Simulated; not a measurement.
# C₂H₇BrSi: one molecule under many settings, part 2 of 2

Gaussian basis; the settings change from run to run. The steps go on from the part before.

## 9. SVWN5/def2-TZVPP

Options: atoms shaken by 0.08 Å.

in.yaml

```yaml
crystal:
  periodic: [false, false, false]
  atoms:
    - {symbol: C, position_ang: [-0.566955, 1.128339, -0.264954]}
    - {symbol: C, position_ang: [-0.629924, -0.312390, -0.300098]}
    - {symbol: Si, position_ang: [0.965657, -0.936981, 0.697438]}
    - {symbol: Br, position_ang: [-0.601310, -1.092400, -1.841969]}
    - {symbol: H, position_ang: [0.298910, 1.642467, -0.870719]}
    - {symbol: H, position_ang: [-0.557005, 1.661833, 0.669269]}
    - {symbol: H, position_ang: [-1.590760, 1.623216, -0.802718]}
    - {symbol: H, position_ang: [-1.531303, -0.533607, 0.126699]}
    - {symbol: H, position_ang: [0.815560, -0.364586, 2.010844]}
    - {symbol: H, position_ang: [2.182243, -0.331966, -0.089327]}
    - {symbol: H, position_ang: [1.056131, -2.493448, 0.651599]}
basis:
  gaussian: {orbitals: def2-TZVPP}
hamiltonian: {xc: {name: SVWN5}}
output: {forces: true}
```

Launch:

```sh
$ dft run in.yaml --threads 4 --pin off --events-out ev --progress --plain --max-ram 10444MiB
```

Standard output:

```text
Functional definition: SVWN5
  name "SVWN5"
  cite "Dirac, Proc. Camb. Phil. Soc. 26, 376 (1930) doi:10.1017/S0305004100016108"
  cite "Slater, Phys. Rev. 81, 385 (1951) doi:10.1103/PhysRev.81.385"
  cite "Vosko, Wilk & Nusair, Can. J. Phys. 58, 1200 (1980) doi:10.1139/p80-159"
  exchange = slater_x
  correlation = vwn5_c
1437 factors; their error is unknown
mean field evaluation 1: about -79947.9403 eV, gradient 8.1e1 eV
mean field evaluation 2: about -79896.0618 eV, gradient 1.5e2 eV
mean field evaluation 4: about -79962.5880 eV, gradient 1.1e1 eV
mean field evaluation 8: about -79962.8927 eV, gradient 1.9e-1 eV
mean field evaluation 16: about -79962.8382 eV, gradient 3.9e-4 eV
mean field -79962.83816548 eV, -2938.5801018231 hartree, gradient 1.3e-5 eV, S^2 0.000000; 0 other end points of the search recorded, 0 dependent functions left out
the calculation of the forces begins
reference -79962.83820674 eV, -2938.5801033394 hartree; 34, 34 occupied and 216, 216 virtual orbitals, 1437 factors
Total energy: -79962.83820674 eV, -2938.5801033394 hartree
Atom 0 at    -0.566955     1.128339    -0.264954 Å, force    -1.148773     4.380309    -3.704008 eV/Å
Atom 1 at    -0.629924    -0.312390    -0.300098 Å, force     3.449844     1.192369     4.376563 eV/Å
Atom 2 at     0.965657    -0.936981     0.697438 Å, force    -0.416243    -0.543679    -2.029597 eV/Å
Atom 3 at    -0.601310    -1.092400    -1.841969 Å, force     0.106458    -2.190002    -5.261020 eV/Å
Atom 4 at     0.298910     1.642467    -0.870719 Å, force    -1.176981    -1.119272     0.767941 eV/Å
Atom 5 at    -0.557005     1.661833     0.669269 Å, force     0.037939    -0.237319     1.136259 eV/Å
Atom 6 at    -1.590760     1.623216    -0.802718 Å, force     2.320514    -1.159721     1.037571 eV/Å
Atom 7 at    -1.531303    -0.533607     0.126699 Å, force    -2.432321    -1.188242     1.830918 eV/Å
Atom 8 at     0.815560    -0.364586     2.010844 Å, force     0.173834     0.261755     1.070645 eV/Å
Atom 9 at     2.182243    -0.331966    -0.089327 Å, force    -0.868884    -0.388927     0.603022 eV/Å
Atom 10 at     1.056131    -2.493448     0.651599 Å, force    -0.045387     0.992728     0.171706 eV/Å
Dipole moment:    -0.044452     0.163718     0.289166 e Å
```

It took 2 s on 4 threads of Intel Xeon Platinum 8488C, shared host; peak memory 0.5 GiB.

Largest force 5.850 eV/Å, dipole 1.61 D.

## 10. PBE-QIDH/ANO-RCC-VTZP

Set apart from the defaults: unrestricted orbitals, coordinates scaled by 0.96.

in.yaml

```yaml
crystal:
  periodic: [false, false, false]
  atoms:
    - {symbol: C, position_ang: [-0.573320, 1.207406, -0.285448]}
    - {symbol: C, position_ang: [-0.535517, -0.242184, -0.205500]}
    - {symbol: Si, position_ang: [0.936880, -0.915985, 0.605926]}
    - {symbol: Br, position_ang: [-0.575668, -0.993064, -1.935649]}
    - {symbol: H, position_ang: [0.269879, 1.584756, -0.780608]}
    - {symbol: H, position_ang: [-0.589589, 1.610841, 0.684972]}
    - {symbol: H, position_ang: [-1.427197, 1.541933, -0.792969]}
    - {symbol: H, position_ang: [-1.402478, -0.613667, 0.250133]}
    - {symbol: H, position_ang: [0.996840, -0.405399, 1.941278]}
    - {symbol: H, position_ang: [2.093753, -0.492017, -0.109437]}
    - {symbol: H, position_ang: [0.869106, -2.337243, 0.647077]}
basis:
  gaussian: {orbitals: ANO-RCC-VTZP}
magnetization: {spin_polarized: true, initial_magnetization: 0}
hamiltonian: {xc: {name: PBE-QIDH}}
output: {forces: true}
```

Same command.

Standard output:

```text
Functional definition: PBE-QIDH
  name "PBE-QIDH"
  cite "Brémond, Sancho-García, Pérez-Jiménez & Adamo, J. Chem. Phys. 141, 031101 (2014) doi:10.1063/1.4890314"
  cite "Perdew, Burke & Ernzerhof, Phys. Rev. Lett. 77, 3865 (1996) doi:10.1103/PhysRevLett.77.3865"
  parameter a = 3^(-1/3)
  parameter c = 1/3
  exchange = (1 - a)*pbe_x + a*exact_x
  correlation = (1 - c)*pbe_c + c*(mp2_os + mp2_ss)
1390 factors; integrals over basis functions are off by at most 1.0e-3 eV
mean field evaluation 1: about -80967.1919 eV, gradient 2.6e1 eV
mean field evaluation 2: about -80967.2763 eV, gradient 2.6e1 eV
mean field evaluation 4: about -80970.3689 eV, gradient 2.8e0 eV
mean field evaluation 8: about -80970.4116 eV, gradient 3.4e-2 eV
mean field evaluation 16: about -80970.4116 eV, gradient 3.0e-5 eV
mean field -80970.41160942 eV, -2975.6077429298 hartree, gradient 9.4e-6 eV, S^2 0.000000; 0 other end points of the search recorded, 0 dependent functions left out
16 core orbitals not correlated: weight in the atoms' cores, before any rotation towards them, 1.000 or more for the frozen orbitals, at most 0.000 for the correlated occupied ones
reference -80970.41162551 eV, -2975.6077435212 hartree; 18, 18 occupied and 201, 201 virtual orbitals, 1390 factors
second order -21.73645689 eV of doubles, -0.00000000 eV of singles
the calculation of the forces begins
Total energy: -80977.65711114 eV, -2975.8740102069 hartree
Relativity: scalar
Atom 0 at    -0.573320     1.207406    -0.285448 Å, force    -0.043025     0.454589     0.072048 eV/Å
Atom 1 at    -0.535517    -0.242184    -0.205500 Å, force     0.029755    -0.541428    -0.290724 eV/Å
Atom 2 at     0.936880    -0.915985     0.605926 Å, force     0.378245    -0.215406     0.317295 eV/Å
Atom 3 at    -0.575668    -0.993064    -1.935649 Å, force    -0.041674    -0.540607    -1.234063 eV/Å
Atom 4 at     0.269879     1.584756    -0.780608 Å, force     1.198442     0.591584    -0.716312 eV/Å
Atom 5 at    -0.589589     1.610841     0.684972 Å, force    -0.024970     0.644070     1.338450 eV/Å
Atom 6 at    -1.427197     1.541933    -0.792969 Å, force    -1.204247     0.532702    -0.727813 eV/Å
Atom 7 at    -1.402478    -0.613667     0.250133 Å, force    -1.235154    -0.522757     0.738504 eV/Å
Atom 8 at     0.996840    -0.405399     1.941278 Å, force     0.065291     0.389782     1.036622 eV/Å
Atom 9 at     2.093753    -0.492017    -0.109437 Å, force     0.914945     0.339578    -0.571736 eV/Å
Atom 10 at     0.869106    -2.337243     0.647077 Å, force    -0.037608    -1.132108     0.037729 eV/Å
Dipole moment:    -0.085282     0.212473     0.280161 e Å
```

Wall time 33 s (4 threads of Intel Xeon Platinum 8488C, shared host); peak memory 1.4 GiB.

Largest force 1.531 eV/Å, dipole 1.74 D, ⟨S²⟩ 0.000.

## 11. All runs side by side

| level | charge | multiplicity | geometry | functions | energy (eV) | time |
| --- | --- | --- | --- | --- | --- | --- |
| wPBEh/aug-pcseg-2 | 0 | 1 | relaxed | 362 | -80100.485 | 6 s |
| PBE-QIDH/STO-3G | 0 | 1 | shaken | 44 | -79207.148 | 1.1 s |
| rPW86-PBE/STO-3G | 0 | 1 | shaken, point charge | 44 | -79263.324 | 1.5 s |
| B2PLYP/def2-mTZVPP | 0 | 1 | relaxed | 136 | -80095.951 | 1.9 s |
| wB97/STO-3G | 1 | 2 | scaled, point charge | 44 | -79220.766 | 2.3 s |
| B2GP-PLYP/cc-pVTZ | 0 | 1 | relaxed | 235 | -80092.891 | 11 s |
| HF/cc-pVTZ | 0 | 1 | shaken | 235 | -80029.359 | 1.7 s |
| SVWN5/def2-TZVPP | 0 | 1 | shaken | 250 | -79962.838 | 2 s |
| PBE-QIDH/ANO-RCC-VTZP | 0 | 1 | scaled | 235 | -80977.657 | 33 s |

## 12. Outcome

This closing draws on all 2 parts.

| quantity | value |
| --- | --- |
| runs | 9 |
| quickest | PBE-QIDH/STO-3G, 1.1 s |
| slowest | PBE-QIDH/ANO-RCC-VTZP, 33 s |
| spread of total energies, same state and geometry | 7.6 eV |

**Reading.** PBE-QIDH/ANO-RCC-VTZP took 31 times as long as PBE-QIDH/STO-3G. The jobs differ in tasks and options as well as level. The totals spread over 8 eV; they can't be compared across methods or bases. At the PBE0-D4/def2-TZVP geometry and in the same state, the sound runs without point charges leave forces up to 0.29 eV/Å (B2GP-PLYP/cc-pVTZ), against 5.9 eV/Å where the atoms were moved.
